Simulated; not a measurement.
# C2H3B2Cl: a spread of methods and bases

Aim: run C2H3B2Cl under a spread of inputs, and see what each costs and gives.

The runs use an electronic-structure code, Gaussian basis; the settings change from run to run.

**1. The relaxed structure**

An earlier PBE0-D4 in a triple-zeta def2 set relaxation fixed the geometry.

8 atoms, charge 0, spin multiplicity 1.

Atoms are counted from 1 here; the program's logs count them from 0.

Bond lengths: Cl1–C2 1.775 Å, C2–C3 1.416 Å, C2–B5 1.594 Å, C2–H6 1.084 Å, C3–B4 1.372 Å, C3–B5 1.533 Å, B4–B5 1.717 Å, B4–H7 1.173 Å, B5–H8 1.179 Å. Angles: Cl1–C2–C3 119.4°, Cl1–C2–B5 117.7°, Cl1–C2–H6 109.7°, C3–C2–B5 60.9°, C3–C2–H6 121.0°, B5–C2–H6 121.0°, C2–C3–B4 137.5°, C2–C3–B5 65.3°, B4–C3–B5 72.2°, C3–B4–B5 58.2°, C3–B4–H7 163.0°, B5–B4–H7 138.7°, C2–B5–C3 53.8°, C2–B5–B4 103.3°, C2–B5–H8 134.7°, C3–B5–B4 49.5°, C3–B5–H8 171.4°, B4–B5–H8 122.0°.

**2. CAM-B3LYP/x2c-TZVPPall**

File in.yaml:

```yaml
crystal:
  periodic: [false, false, false]
  atoms:
    - {symbol: Cl, position_ang: [-0.631039, 0.808995, 2.288773]}
    - {symbol: C, position_ang: [0.458711, 0.349114, 0.964820]}
    - {symbol: C, position_ang: [0.166206, 0.773213, -0.354342]}
    - {symbol: B, position_ang: [-0.331649, 0.221309, -1.507638]}
    - {symbol: B, position_ang: [-0.071090, -0.718445, -0.094052]}
    - {symbol: H, position_ang: [1.479950, 0.317812, 1.326880]}
    - {symbol: H, position_ang: [-0.690449, 0.067828, -2.614300]}
    - {symbol: H, position_ang: [-0.288440, -1.876926, -0.066141]}
basis:
  gaussian: {orbitals: x2c-TZVPPall}
hamiltonian: {xc: {name: CAM-B3LYP}}
output: {forces: true}
```

Command:

```sh
$ dft run in.yaml --threads 2 --pin off --events-out ev --progress --plain --max-ram 4352MiB
```

Standard output (excerpt; [...] marks lines left out):

```text
Functional definition: CAM-B3LYP
  name "CAM-B3LYP"
  cite "Yanai, Tew & Handy, Chem. Phys. Lett. 393, 51 (2004) doi:10.1016/j.cplett.2004.06.011"
  cite "Iikura, Tsuneda, Yanai & Hirao, J. Chem. Phys. 115, 3540 (2001) doi:10.1063/1.1383587"
  cite "Becke, Phys. Rev. A 38, 3098 (1988) doi:10.1103/PhysRevA.38.3098"
  cite "Lee, Yang & Parr, Phys. Rev. B 37, 785 (1988) doi:10.1103/PhysRevB.37.785"
  cite "Vosko, Wilk & Nusair, Can. J. Phys. 58, 1200 (1980) doi:10.1139/p80-159"
[...]
  # Exact exchange under (alpha + beta erf(omega r))/r, Becke's under what is left of 1/r.
[...]
1174 factors; their error is unknown
288 factors; integrals over basis functions are off by at most 1.2e-5 eV
[...]
mean field -16035.39125337 eV, -589.2897593828 hartree, gradient 2.1e-5 eV, S^2 0.000000; 0 other end points of the search recorded, 0 dependent functions left out
[...]
reference -16035.39138605 eV, -589.2897642588 hartree; 21, 21 occupied and 187, 187 virtual orbitals, 1174 factors
Total energy: -16035.39138605 eV, -589.2897642588 hartree
Relativity: scalar
Atom 0 at    -0.631039     0.808995     2.288773 Å, force    -0.077384     0.042340     0.110083 eV/Å
Atom 1 at     0.458711     0.349114     0.964820 Å, force     0.129313    -0.066220    -0.176614 eV/Å
Atom 2 at     0.166206     0.773213    -0.354342 Å, force    -0.208348    -0.388764    -0.374592 eV/Å
Atom 3 at    -0.331649     0.221309    -1.507638 Å, force     0.165917     0.258120     0.288895 eV/Å
Atom 4 at    -0.071090    -0.718445    -0.094052 Å, force     0.037218    -0.013800     0.071292 eV/Å
Atom 5 at     1.479950     0.317812     1.326880 Å, force    -0.111960     0.004110    -0.051572 eV/Å
Atom 6 at    -0.690449     0.067828    -2.614300 Å, force     0.039928     0.003353     0.145823 eV/Å
Atom 7 at    -0.288440    -1.876926    -0.066141 Å, force     0.025316     0.160860    -0.013314 eV/Å
Dipole moment:     0.178216    -0.231442    -0.238194 e Å
```

Run time: 4.8 s. Hardware: 2 threads of Arm Neoverse V2, shared host; peak memory 0.56 GiB.

Largest force 0.579 eV/Å, dipole 1.81 D.

**3. r2SCAN0/6-31G***

This run has a grid of angular degree 11, D3(BJ) dispersion.

Edit in.yaml of step 2 so:

```diff
@@ -12,4 +12,4 @@
 basis:
-  gaussian: {orbitals: x2c-TZVPPall}
-hamiltonian: {xc: {name: CAM-B3LYP}}
+  gaussian: {orbitals: "6-31G*", final_grid: {core_spheres: 5, valence_spheres: 4, degree: 11}}
+hamiltonian: {xc: {name: r2SCAN0}, dispersion: d3bj}
 output: {forces: true}
```

Same command.

Standard output (excerpt; [...] marks lines left out):

```text
Warning: the engine holds no damping parameters fitted to this dispersion correction and functional, so the run takes those fitted to r2scan0 beside the three-body term, which d3bj leaves out (hamiltonian.dispersion, under Limitations)
Functional definition: r2SCAN0
  name "r2SCAN0"
  cite "Bursch, Neugebauer, Ehlert & Grimme, J. Chem. Phys. 156, 134105 (2022) doi:10.1063/5.0086040"
  cite "Furness, Kaplan, Ning, Perdew & Sun, J. Phys. Chem. Lett. 11, 8208 (2020) doi:10.1021/acs.jpclett.0c02405"
  cite "Furness, Kaplan, Ning, Perdew & Sun, J. Phys. Chem. Lett. 11, 9248 (2020) doi:10.1021/acs.jpclett.0c03077"
  parent r2scan
[...]
831 factors; integrals over basis functions are off by at most 1.1e-3 eV
[...]
mean field -15991.97044993 eV, -587.6940742881 hartree, gradient 2.5e-5 eV, S^2 0.000000; 0 other end points of the search recorded, 0 dependent functions left out
[...]
reference -15991.97046043 eV, -587.6940746738 hartree; 21, 21 occupied and 64, 64 virtual orbitals, 831 factors
Total energy: -15992.02568446 eV, -587.6961041194 hartree
Atom 0 at    -0.631039     0.808995     2.288773 Å, force    -0.089398     0.108530     0.154283 eV/Å
Atom 1 at     0.458711     0.349114     0.964820 Å, force     0.037845    -0.003307    -0.086839 eV/Å
Atom 2 at     0.166206     0.773213    -0.354342 Å, force     0.063850    -0.092561     0.353086 eV/Å
Atom 3 at    -0.331649     0.221309    -1.507638 Å, force    -0.069967     0.046141    -0.285150 eV/Å
Atom 4 at    -0.071090    -0.718445    -0.094052 Å, force    -0.000938    -0.074519    -0.144711 eV/Å
Atom 5 at     1.479950     0.317812     1.326880 Å, force     0.022737     0.019325    -0.061511 eV/Å
Atom 6 at    -0.690449     0.067828    -2.614300 Å, force     0.013515    -0.018374     0.016610 eV/Å
Atom 7 at    -0.288440    -1.876926    -0.066141 Å, force     0.022355     0.014766     0.054233 eV/Å
Dipole moment:     0.202026    -0.235530    -0.273465 e Å
```

Run time: 1.2 s. Hardware: 2 threads of Arm Neoverse V2, shared host.

Largest force 0.371 eV/Å, dipole 1.99 D.

**4. RPBE/def2-mTZVPP**

Set apart from the defaults: high accuracy.

Edit in.yaml of step 3 so:

```diff
@@ -12,4 +12,5 @@
 basis:
-  gaussian: {orbitals: "6-31G*", final_grid: {core_spheres: 5, valence_spheres: 4, degree: 11}}
-hamiltonian: {xc: {name: r2SCAN0}, dispersion: d3bj}
+  gaussian: {orbitals: def2-mTZVPP}
+hamiltonian: {xc: {name: RPBE}}
+accuracy: high
 output: {forces: true}
```

The command is unchanged.

Standard output (excerpt; [...] marks lines left out):

```text
Functional definition: RPBE
  name "RPBE"
  cite "Hammer, Hansen & Nørskov, Phys. Rev. B 59, 7413 (1999) doi:10.1103/PhysRevB.59.7413"
  cite "Perdew, Burke & Ernzerhof, Phys. Rev. Lett. 77, 3865 (1996) doi:10.1103/PhysRevLett.77.3865"
[...]
2478 factors; integrals over basis functions are off by at most 4.2e-9 eV
[...]
mean field -15996.44890447 eV, -587.8586544567 hartree, gradient 4.7e-8 eV, S^2 0.000000; 0 other end points of the search recorded, 0 dependent functions left out
[...]
reference -15996.44890844 eV, -587.8586546027 hartree; 21, 21 occupied and 97, 97 virtual orbitals, 2478 factors
Total energy: -15996.44890844 eV, -587.8586546027 hartree
Atom 0 at    -0.631039     0.808995     2.288773 Å, force    -0.525523     0.239592     0.718523 eV/Å
Atom 1 at     0.458711     0.349114     0.964820 Å, force     0.391422    -0.188812    -0.008295 eV/Å
Atom 2 at     0.166206     0.773213    -0.354342 Å, force     0.267337     0.779204     0.053364 eV/Å
Atom 3 at    -0.331649     0.221309    -1.507638 Å, force    -0.265442    -0.304920    -0.545515 eV/Å
Atom 4 at    -0.071090    -0.718445    -0.094052 Å, force    -0.114221    -0.333202    -0.199619 eV/Å
Atom 5 at     1.479950     0.317812     1.326880 Å, force     0.314042     0.002169     0.119187 eV/Å
Atom 6 at    -0.690449     0.067828    -2.614300 Å, force    -0.046909    -0.003294    -0.171393 eV/Å
Atom 7 at    -0.288440    -1.876926    -0.066141 Å, force    -0.020706    -0.190737     0.033747 eV/Å
Dipole moment:     0.185130    -0.213858    -0.196041 e Å
```

Wall time 6 s (2 threads of Arm Neoverse V2, shared host); peak memory 0.35 GiB.

Largest force 0.922 eV/Å, dipole 1.65 D.

**5. B97M-V/cc-pVTZ**

Options: the search for lower states set to light.

Edit in.yaml of step 4 so:

```diff
@@ -12,5 +12,5 @@
 basis:
-  gaussian: {orbitals: def2-mTZVPP}
-hamiltonian: {xc: {name: RPBE}}
-accuracy: high
+  gaussian: {orbitals: cc-pVTZ}
+hamiltonian: {xc: {name: B97M-V}}
+scf: {lower_state_search: light}
 output: {forces: true}
```

The command is unchanged.

Standard output (excerpt; [...] marks lines left out):

```text
Functional definition: B97M-V
  name "B97M-V"
  cite "Mardirossian & Head-Gordon, J. Chem. Phys. 142, 074111 (2015) doi:10.1063/1.4907719"
  cite "Becke, J. Chem. Phys. 107, 8554 (1997) doi:10.1063/1.475007"
  cite "Vydrov & Van Voorhis, J. Chem. Phys. 133, 244103 (2010) doi:10.1063/1.3521275"
  # Of w^i u^j: cxij and so on, Table III.
[...]
  gx(w, u) = cx00 + cx01*u + cx02*u^2 + (cx10 + cx11*u)*w
  gss(w, u) = css00 + css02*u^2 + css10*w + (css32*w^3 + css42*w^4)*u^2
  gos(w, u) = cos00 + cos01*u + cos03*u^3 + cos10*w + cos32*w^3*u^2
[...]
      + integral(e_c_pw_mod_opposite_spin*gos(b97_w_opposite, b97_u_opposite)) + vv10(b, c)
1205 factors; their error is unknown
[...]
mean field -15995.20686016 eV, -587.8130101703 hartree, gradient 2.3e-5 eV, S^2 0.000000; 0 other end points of the search recorded, 0 dependent functions left out
[...]
reference -15995.20691685 eV, -587.8130122537 hartree; 21, 21 occupied and 175, 175 virtual orbitals, 1205 factors
Total energy: -15995.20691685 eV, -587.8130122537 hartree
Atom 0 at    -0.631039     0.808995     2.288773 Å, force    -0.132130     0.060633     0.160350 eV/Å
Atom 1 at     0.458711     0.349114     0.964820 Å, force     0.310247    -0.158567    -0.257627 eV/Å
Atom 2 at     0.166206     0.773213    -0.354342 Å, force     0.073421     0.164787     0.071039 eV/Å
Atom 3 at    -0.331649     0.221309    -1.507638 Å, force    -0.067665    -0.171065    -0.028432 eV/Å
Atom 4 at    -0.071090    -0.718445    -0.094052 Å, force    -0.057289    -0.112559    -0.086105 eV/Å
Atom 5 at     1.479950     0.317812     1.326880 Å, force    -0.237050     0.025175    -0.069349 eV/Å
Atom 6 at    -0.690449     0.067828    -2.614300 Å, force     0.071670     0.054823     0.176408 eV/Å
Atom 7 at    -0.288440    -1.876926    -0.066141 Å, force     0.038797     0.136774     0.033716 eV/Å
Dipole moment:     0.190284    -0.206742    -0.221971 e Å
```

Run time: 10 s. Hardware: 2 threads of Arm Neoverse V2, shared host; peak memory 0.28 GiB.

Largest force 0.433 eV/Å, dipole 1.72 D.

**6. r2SCAN0/6-31G***

Options: a grid of angular degree 47, D4 dispersion, the search for lower states set to full.

Edit in.yaml of step 5 so:

```diff
@@ -12,5 +12,5 @@
 basis:
-  gaussian: {orbitals: cc-pVTZ}
-hamiltonian: {xc: {name: B97M-V}}
-scf: {lower_state_search: light}
+  gaussian: {orbitals: "6-31G*", final_grid: {core_spheres: 20, valence_spheres: 16, degree: 47}}
+hamiltonian: {xc: {name: r2SCAN0}, dispersion: d4}
+scf: {lower_state_search: full}
 output: {forces: true}
```

Same command.

Standard output (excerpt; [...] marks lines left out):

```text
Functional definition: r2SCAN0
  name "r2SCAN0"
  cite "Bursch, Neugebauer, Ehlert & Grimme, J. Chem. Phys. 156, 134105 (2022) doi:10.1063/5.0086040"
  cite "Furness, Kaplan, Ning, Perdew & Sun, J. Phys. Chem. Lett. 11, 8208 (2020) doi:10.1021/acs.jpclett.0c02405"
  cite "Furness, Kaplan, Ning, Perdew & Sun, J. Phys. Chem. Lett. 11, 9248 (2020) doi:10.1021/acs.jpclett.0c03077"
  parent r2scan
[...]
831 factors; integrals over basis functions are off by at most 1.1e-3 eV
[...]
mean field -15991.97605609 eV, -587.6942803106 hartree, gradient 1.5e-5 eV, S^2 0.000000; 0 other end points of the search recorded, 0 dependent functions left out
[...]
reference -15991.97606186 eV, -587.6942805228 hartree; 21, 21 occupied and 64, 64 virtual orbitals, 831 factors
Total energy: -15992.02503780 eV, -587.6960803552 hartree
Atom 0 at    -0.631039     0.808995     2.288773 Å, force    -0.111699     0.060091     0.173149 eV/Å
Atom 1 at     0.458711     0.349114     0.964820 Å, force     0.139553    -0.101125    -0.092124 eV/Å
Atom 2 at     0.166206     0.773213    -0.354342 Å, force     0.025801     0.062153    -0.041100 eV/Å
Atom 3 at    -0.331649     0.221309    -1.507638 Å, force    -0.040743     0.034512    -0.111776 eV/Å
Atom 4 at    -0.071090    -0.718445    -0.094052 Å, force     0.010195    -0.102425     0.044964 eV/Å
Atom 5 at     1.479950     0.317812     1.326880 Å, force    -0.037494     0.022773    -0.006449 eV/Å
Atom 6 at    -0.690449     0.067828    -2.614300 Å, force     0.011013     0.010368     0.011971 eV/Å
Atom 7 at    -0.288440    -1.876926    -0.066141 Å, force     0.003373     0.013653     0.021365 eV/Å
Dipole moment:     0.200604    -0.235147    -0.275101 e Å
```

Run time: 3 s. Hardware: 2 threads of Arm Neoverse V2, shared host.

Largest force 0.215 eV/Å, dipole 1.99 D.

**7. PBE0-DH/aug-cc-pVTZ**

Edit in.yaml of step 6 so:

```diff
@@ -12,5 +12,3 @@
 basis:
-  gaussian: {orbitals: "6-31G*", final_grid: {core_spheres: 20, valence_spheres: 16, degree: 47}}
-hamiltonian: {xc: {name: r2SCAN0}, dispersion: d4}
-scf: {lower_state_search: full}
-output: {forces: true}
+  gaussian: {orbitals: aug-cc-pVTZ}
+hamiltonian: {xc: {name: PBE0-DH}}
```

Launched as before.

Standard output (excerpt; [...] marks lines left out):

```text
Functional definition: PBE0-DH
  name "PBE0-DH"
  cite "Brémond & Adamo, J. Chem. Phys. 135, 024106 (2011) doi:10.1063/1.3604569"
  cite "Perdew, Burke & Ernzerhof, Phys. Rev. Lett. 77, 3865 (1996) doi:10.1103/PhysRevLett.77.3865"
[...]
1743 factors; integrals over basis functions are off by at most 9.4e-4 eV
[...]
mean field -15985.62959475 eV, -587.4610521582 hartree, gradient 3.1e-6 eV, S^2 0.000000; 0 other end points of the search recorded, 0 dependent functions left out
9 core orbitals not correlated: weight in the atoms' cores, before any rotation towards them, 1.000 or more for the frozen orbitals, at most 0.000 for the correlated occupied ones
reference -15985.62962426 eV, -587.4610532427 hartree; 12, 12 occupied and 282, 282 virtual orbitals, 1743 factors
second order -24.25202472 eV of doubles, -0.00000000 eV of singles
Total energy: -15988.66112735 eV, -587.5724589265 hartree
```

It took 13 s on 2 threads of Arm Neoverse V2, shared host; peak memory 1.1 GiB.

**8. PBEsol/def2-TZVPP**

Options: atoms shaken by 0.08 Å.

File in.yaml:

```yaml
crystal:
  periodic: [false, false, false]
  atoms:
    - {symbol: Cl, position_ang: [-0.570155, 0.726022, 2.394444]}
    - {symbol: C, position_ang: [0.503759, 0.308806, 1.018614]}
    - {symbol: C, position_ang: [0.300295, 0.707108, -0.322285]}
    - {symbol: B, position_ang: [-0.274643, 0.082955, -1.421298]}
    - {symbol: B, position_ang: [-0.051917, -0.670150, -0.002558]}
    - {symbol: H, position_ang: [1.417532, 0.193997, 1.225465]}
    - {symbol: H, position_ang: [-0.663895, 0.129242, -2.527557]}
    - {symbol: H, position_ang: [-0.325129, -1.853205, -0.026035]}
basis:
  gaussian: {orbitals: def2-TZVPP}
hamiltonian: {xc: {name: PBEsol}}
output: {forces: true}
```

The command is unchanged.

Standard output (excerpt; [...] marks lines left out):

```text
Functional definition: PBEsol
  name "PBEsol"
  cite "Perdew et al., Phys. Rev. Lett. 100, 136406 (2008) doi:10.1103/PhysRevLett.100.136406"
  cite "Perdew, Burke & Ernzerhof, Phys. Rev. Lett. 77, 3865 (1996) doi:10.1103/PhysRevLett.77.3865"
  parent pbesol
[...]
1169 factors; their error is unknown
[...]
mean field -15951.81115912 eV, -586.2182475719 hartree, gradient 6.0e-6 eV, S^2 0.000000; 0 other end points of the search recorded, 0 dependent functions left out
[...]
reference -15951.81120333 eV, -586.2182491966 hartree; 21, 21 occupied and 187, 187 virtual orbitals, 1169 factors
Total energy: -15951.81120333 eV, -586.2182491966 hartree
Atom 0 at    -0.570155     0.726022     2.394444 Å, force     0.376219     0.136136    -0.444714 eV/Å
Atom 1 at     0.503759     0.308806     1.018614 Å, force    -6.169975     1.284282    -0.873678 eV/Å
Atom 2 at     0.300295     0.707108    -0.322285 Å, force    -0.388562     2.227864    -0.472740 eV/Å
Atom 3 at    -0.274643     0.082955    -1.421298 Å, force    -0.037513     1.165017    -0.698096 eV/Å
Atom 4 at    -0.051917    -0.670150    -0.002558 Å, force    -1.139382    -4.135566    -0.173068 eV/Å
Atom 5 at     1.417532     0.193997     1.225465 Å, force     7.323974    -0.795097     2.757235 eV/Å
Atom 6 at    -0.663895     0.129242    -2.527557 Å, force    -0.056488    -0.381304    -0.299955 eV/Å
Atom 7 at    -0.325129    -1.853205    -0.026035 Å, force     0.091727     0.498669     0.205017 eV/Å
Dipole moment:     0.152586    -0.216195    -0.172318 e Å
```

It took 2.6 s on 2 threads of Arm Neoverse V2, shared host.

Largest force 7.866 eV/Å, dipole 1.52 D.

**9. PBEsol/def2-mTZVP**

Set apart from the defaults: D3(BJ) with three-body dispersion.

File in.yaml:

```yaml
crystal:
  periodic: [false, false, false]
  atoms:
    - {symbol: Cl, position_ang: [-0.631039, 0.808995, 2.288773]}
    - {symbol: C, position_ang: [0.458711, 0.349114, 0.964820]}
    - {symbol: C, position_ang: [0.166206, 0.773213, -0.354342]}
    - {symbol: B, position_ang: [-0.331649, 0.221309, -1.507638]}
    - {symbol: B, position_ang: [-0.071090, -0.718445, -0.094052]}
    - {symbol: H, position_ang: [1.479950, 0.317812, 1.326880]}
    - {symbol: H, position_ang: [-0.690449, 0.067828, -2.614300]}
    - {symbol: H, position_ang: [-0.288440, -1.876926, -0.066141]}
basis:
  gaussian: {orbitals: def2-mTZVP}
hamiltonian: {xc: {name: PBEsol}, dispersion: d3bjatm}
```

The command is unchanged.

Standard output:

```text
Functional definition: PBEsol
  name "PBEsol"
  cite "Perdew et al., Phys. Rev. Lett. 100, 136406 (2008) doi:10.1103/PhysRevLett.100.136406"
  cite "Perdew, Burke & Ernzerhof, Phys. Rev. Lett. 77, 3865 (1996) doi:10.1103/PhysRevLett.77.3865"
  parent pbesol
  exchange = pbesol_x
  correlation = pbesol_c
1077 factors; their error is unknown
mean field evaluation 1: about -15940.9812 eV, gradient 6.6e1 eV
mean field evaluation 2: about -15913.5094 eV, gradient 1.1e2 eV
mean field evaluation 4: about -15951.2297 eV, gradient 1.9e1 eV
mean field evaluation 8: about -15952.2320 eV, gradient 1.4e-1 eV
mean field evaluation 16: about -15952.1997 eV, gradient 2.4e-4 eV
mean field -15952.19970663 eV, -586.2325264292 hartree, gradient 3.4e-5 eV, S^2 0.000000; 0 other end points of the search recorded, 0 dependent functions left out
reference -15952.19975144 eV, -586.2325280762 hartree; 21, 21 occupied and 86, 86 virtual orbitals, 1077 factors
Total energy: -15952.26819120 eV, -586.2350431908 hartree
```

Wall time 1.1 s (2 threads of Arm Neoverse V2, shared host).

**10. RPBE/def2-TZVPD**

Options: multiplicity 3, restricted open-shell orbitals, D3(BJ) dispersion.

Edit in.yaml of step 9 so:

```diff
@@ -12,3 +12,4 @@
 basis:
-  gaussian: {orbitals: def2-mTZVP}
-hamiltonian: {xc: {name: PBEsol}, dispersion: d3bjatm}
+  gaussian: {orbitals: def2-TZVPD}
+magnetization: {spin_polarized: false, initial_magnetization: 2}
+hamiltonian: {xc: {name: RPBE}, dispersion: d3bj}
```

Launched as before.

Standard output (excerpt; [...] marks lines left out):

```text
Functional definition: RPBE
  name "RPBE"
  cite "Hammer, Hansen & Nørskov, Phys. Rev. B 59, 7413 (1999) doi:10.1103/PhysRevB.59.7413"
  cite "Perdew, Burke & Ernzerhof, Phys. Rev. Lett. 77, 3865 (1996) doi:10.1103/PhysRevLett.77.3865"
[...]
1111 factors; their error is unknown
[...]
mean field -15992.22569803 eV, -587.7034544828 hartree, gradient 1.8e-5 eV, S^2 2.000000; 12 other end points of the search recorded, 0 dependent functions left out
reference -15992.22576096 eV, -587.7034567954 hartree; 22, 20 occupied and 199, 201 virtual orbitals, 1111 factors
Total energy: -15993.25249946 eV, -587.7411887392 hartree
```

It took 28 s on 2 threads of Arm Neoverse V2, shared host; peak memory 0.51 GiB.

**11. The runs in one table**

```csv
level,charge,multiplicity,geometry,functions,energy (eV),time
CAM-B3LYP/x2c-TZVPPall,0,1,relaxed,208,-16035.391,4.8 s
r2SCAN0/6-31G*,0,1,relaxed,85,-15992.026,1.2 s
RPBE/def2-mTZVPP,0,1,relaxed,118,-15996.449,6 s
B97M-V/cc-pVTZ,0,1,relaxed,196,-15995.207,10 s
r2SCAN0/6-31G*,0,1,relaxed,85,-15992.025,3 s
PBE0-DH/aug-cc-pVTZ,0,1,relaxed,303,-15988.661,13 s
PBEsol/def2-TZVPP,0,1,shaken,208,-15951.811,2.6 s
PBEsol/def2-mTZVP,0,1,relaxed,107,-15952.268,1.1 s
RPBE/def2-TZVPD,0,3,relaxed,221,-15993.252,28 s
```

**12. Outcome**

| quantity | value |
| --- | --- |
| runs | 9 |
| quickest | PBEsol/def2-mTZVP, 1.1 s |
| slowest | RPBE/def2-TZVPD, 28 s |
| spread of total energies, same state and geometry | 83.1 eV |
| dipole, same state and geometry | 1.65 to 1.99 D |

In words: Run time spans a factor of 24, from PBEsol/def2-mTZVP to RPBE/def2-TZVPD. The jobs differ in tasks and options as well as level. The totals spread over 83 eV; they can't be compared across methods or bases. Some of these runs are scalar-relativistic and others not, which shifts the totals of all-electron atoms past neon by eV; core potentials, where a basis has them, take the core out of the total altogether. At the PBE0-D4/def2-TZVP geometry and in the same state, runs without warnings or point charges leave forces up to 0.92 eV/Å (RPBE/def2-mTZVPP), against 7.9 eV/Å where the atoms were moved. At that geometry and state the dipole changes by 20 % between the lowest and highest value.
